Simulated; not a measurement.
# YbAgGe (P-62m): cell relaxations under several functionals

A script is to give cell relaxations under several functionals; the system is YbAgGe (P-62m).

Program: an electronic-structure code through its Python package. The levels of theory stand in the script. These are calculated values, not measurements.

## Step 1: The system

It takes space group P-62m (No. 189, hexagonal). The conventional cell has a = 7.052 Å, b = 7.052 Å, c = 4.139 Å, α = 90.00°, β = 90.00°, γ = 120.00°. Yb (site symmetry m2m) has 5 Ge at 2.95 to 2.96 Å and 6 Ag at 3.12 to 3.30 Å in its first shell of neighbours. Ag (site symmetry m2m) is surrounded by 4 Ge at 2.69 to 2.72 Å and 2 Ag at 3.06 Å. Around Ge (site symmetry -62m) lie 6 Ag at 2.72 Å and 3 Yb at 2.95 Å. Ge (site symmetry -6) has 3 Ag at 2.69 Å and 6 Yb at 2.96 Å in its first shell of neighbours.

No structure file is read: the coordinates are typed or built in the script.

## Step 2: Script

The input, lattice_ybagge.py:

```python
"""How the lattice of YbAgGe depends on the functional."""

import dft as az
from ase import Atoms
import numpy as np

def edges_and_angles(cell):
    cell = np.asarray(cell)
    a, b, c = np.linalg.norm(cell, axis=1)
    cosines = cell[1] @ cell[2] / (b * c), cell[0] @ cell[2] / (a * c), cell[0] @ cell[1] / (a * b)
    return (a, b, c, *np.degrees(np.arccos(cosines)))


def main() -> None:
    atoms = Atoms(
        ["Yb", "Yb", "Yb", "Ag", "Ag", "Ag", "Ge", "Ge", "Ge"],
        scaled_positions=[
            [0.58159, 0.0, 0.0],
            [0.41841, 0.41841, 0.0],
            [0.0, 0.58159, 0.0],
            [0.25011, 0.0, 0.5],
            [0.74989, 0.74989, 0.5],
            [0.0, 0.25011, 0.5],
            [0.0, 0.0, 0.0],
            [1 / 3, 2 / 3, 0.5],
            [2 / 3, 1 / 3, 0.5],
        ],
        cell=[
            [7.0524, 0.0, 0.0],
            [-3.5262, 6.10756, 0.0],
            [0.0, 0.0, 4.1387],
        ],
        pbc=True,
    )
    cell = az.Crystal.from_ase(atoms)

    model = (
        cell.calculation()
        .occupations("fermi_dirac")  # the run then minimises F = E - TS
        .basis(510)  # cutoff of the orbital basis
        .kpoints(5, 5, 7)  # the mesh must be finer for metals
        .relax(cell=True)  # relax until the tolerances are met
    )

    levels = [("blyp", "d3bj"), ("pbesol", "none"), ("pbesol", "d3bj")]
    print("level            a       b       c    alpha   beta  gamma  V/atom  steps")
    for name, dispersion in levels:
        seen = []
        run = model.functional(name, dispersion=dispersion).session().plan()
        result = run.execute(on_event=lambda e: seen.append(e) if e["event"] == "relax_step" else None)
        cell = result.lattice.cell_ang
        label = name if dispersion == "none" else f"{name}+{dispersion}"
        print("{:13s} {:7.4f} {:7.4f} {:7.4f} {:6.2f} {:6.2f} {:6.2f}".format(label, *edges_and_angles(cell)), f"{abs(np.linalg.det(cell)) / len(result.lattice.sites):7.3f} {len(seen):5d}")


if __name__ == "__main__":
    main()
```

## Step 3: The input behind the calls

The package turns the script's settings into the engine's input (first run):

```yaml
crystal:
  lattice:
    - [7.0524, 0.0, 0.0]
    - [-3.5262, 6.10756, 0.0]
    - [0.0, 0.0, 4.1387]
  atoms:
    - { symbol: Yb, position: [0.5815899999999999, 0.0, 0.0] }
    - { symbol: Yb, position: [0.41841, 0.41840999999999995, 0.0] }
    - { symbol: Yb, position: [2.117747842223449e-17, 0.58159, 0.0] }
    - { symbol: Ag, position: [0.25011, 0.0, 0.5] }
    - { symbol: Ag, position: [0.7498899999999998, 0.7498899999999998, 0.5] }
    - { symbol: Ag, position: [1.2021180582445508e-17, 0.25011, 0.5] }
    - { symbol: Ge, position: [0.0, 0.0, 0.0] }
    - { symbol: Ge, position: [0.33333333333333326, 0.6666666666666666, 0.5] }
    - { symbol: Ge, position: [0.6666666666666666, 0.3333333333333333, 0.5] }
basis:
  ecutwfc: 510.0
kpoints:
  mp_grid:
    grid: [5, 5, 7]
hamiltonian:
  xc: blyp
  dispersion: d3bj
scf:
  occupations:
    method: fermi_dirac
relax:
  cell: {}
```

## Step 4: Launch

Run with:

```console
$ python lattice_ybagge.py
```

What it wrote:

```text
level            a       b       c    alpha   beta  gamma  V/atom  steps
blyp+d3bj      7.0787  7.0787  4.1588  90.00  90.00 120.00  20.052     4
pbesol         7.0154  7.0154  4.2049  90.00  90.00 120.00  19.913     5
pbesol+d3bj    6.8999  6.8999  4.1475  90.00  90.00 120.00  19.000     7
```

It took 18 min on 1 thread of Arm Neoverse V1, shared host; peak memory 0.79 GiB.

## Step 5: Inputs of later runs

The engine's inputs for the other runs:

Run 2, against run 1:

```diff
@@ -22,2 +22,2 @@
-  xc: blyp
-  dispersion: d3bj
+  xc: pbesol
+  dispersion: none
```

Run 3, against run 1:

```diff
@@ -22 +22 @@
-  xc: blyp
+  xc: pbesol
```

A comment line of the script is reworded here; the code is as run.

## Step 6: The engine's runs

From the records of these 3 runs:

```csv
run,functional,dispersion,energy (eV/atom),final volume (Å³/atom),pressure (GPa),SCF cycles in all,CPU time (s)
1,blyp,d3bj,-8577.9163,20.05,-0.01,33,280
2,pbesol,none,-8484.6675,19.91,0.02,37,320
3,pbesol,d3bj,-8485.1468,19.00,0.00,54,460
```

Energies are free energies F = E - TS of the smeared occupations. Totals under unlike functionals or potentials can't be compared directly.

## Step 7: The relaxation of run 1, step by step

The steps of the relaxation:

| step | E - E(step 1) (eV/cell) | largest force component (eV/Å) | pressure (GPa) | volume (Å³) |
| --- | --- | --- | --- | --- |
| 1 | 0.0000 | 0.0281 | 0.96 | 178.27 |
| 2 | -0.0039 | 0.0228 | -0.55 | 181.77 |
| 3 | -0.0065 | 0.0014 | -0.02 | 180.47 |
| 4 | -0.0067 | 0.0015 | -0.01 | 180.47 |

Step 1 is the start. Step 4 repeats the geometry before it on a plane-wave basis chosen anew for that cell, so its energy need not be comparable with the rows above.

|  | before | after | change |
| --- | --- | --- | --- |
| a (Å) | 7.052 | 7.079 | +0.4 % |
| b (Å) | 7.052 | 7.079 | +0.4 % |
| c (Å) | 4.139 | 4.159 | +0.5 % |
| volume (Å³/atom) | 19.81 | 20.05 | +1.2 % |
| shortest distance (Å) | 2.693 | 2.703 | +0.4 % |
| space group (0.01 Å) | P-62m | P-62m | same |

The run keeps the 12 symmetry operations of the start, so it could not have lowered the symmetry.

## Step 8: Path of the relaxation of run 3

The steps of the relaxation:

| step | E - E(step 1) (eV/cell) | largest force component (eV/Å) | pressure (GPa) | volume (Å³) |
| --- | --- | --- | --- | --- |
| 1 | 0.0000 | 0.1096 | -3.41 | 178.27 |
| 2 | -0.0428 | 0.1310 | 2.96 | 166.01 |
| 3 | -0.0901 | 0.0019 | -0.22 | 171.45 |
| 4 | -0.0913 | 0.0153 | -0.03 | 171.08 |
| 5 | -0.0916 | 0.0203 | 0.02 | 170.97 |
| 6 | -0.0916 | 0.0013 | 0.00 | 171.00 |
| 7 | -0.0913 | 0.0013 | 0.00 | 171.00 |

Step 1 is the start. Step 7 repeats the geometry before it on a plane-wave basis chosen anew for that cell, so its energy need not be comparable with the rows above.

|  | before | after | change |
| --- | --- | --- | --- |
| a (Å) | 7.052 | 6.900 | -2.2 % |
| b (Å) | 7.052 | 6.900 | -2.2 % |
| c (Å) | 4.139 | 4.147 | +0.2 % |
| volume (Å³/atom) | 19.81 | 19.00 | -4.1 % |
| shortest distance (Å) | 2.693 | 2.653 | -1.5 % |
| space group (0.01 Å) | P-62m | P-62m | same |

Forces and stress were held to the start's 12 operations: a distortion of lower symmetry was not tested.

## Step 9: What came out

| quantity | value |
| --- | --- |
| runs compared | 3 |
| relaxed volume | 19.00 (pbesol d3bj) to 20.05 Å³/atom (blyp d3bj) |

In words: From smallest to largest: PBEsol+D3BJ (19.00 Å³ an atom, -4.1 % against the start), PBEsol (19.91 Å³ an atom, +0.5 % against the start) and BLYP+D3BJ (20.05 Å³ an atom, +1.2 % against the start). The spread is 5.5 % in volume. In run 1, over 2 moves the cell grew by 1.2 % in volume, and the space group stayed P-62m. In run 3, the volume shrank by 4.1 % over 5 moves, and the space group stayed P-62m. Semilocal functionals put the nearly full 4f shell of Yb too close to the Fermi level. BLYP and dispersion corrections can be off by several per cent in the lattices of metals, and by several GPa in the pressure at a fixed cell. The mesh is modest for a metal, so energies can be off by several to tens of meV an atom and pressures by half a GPa or more; differences at equal mesh fare better.
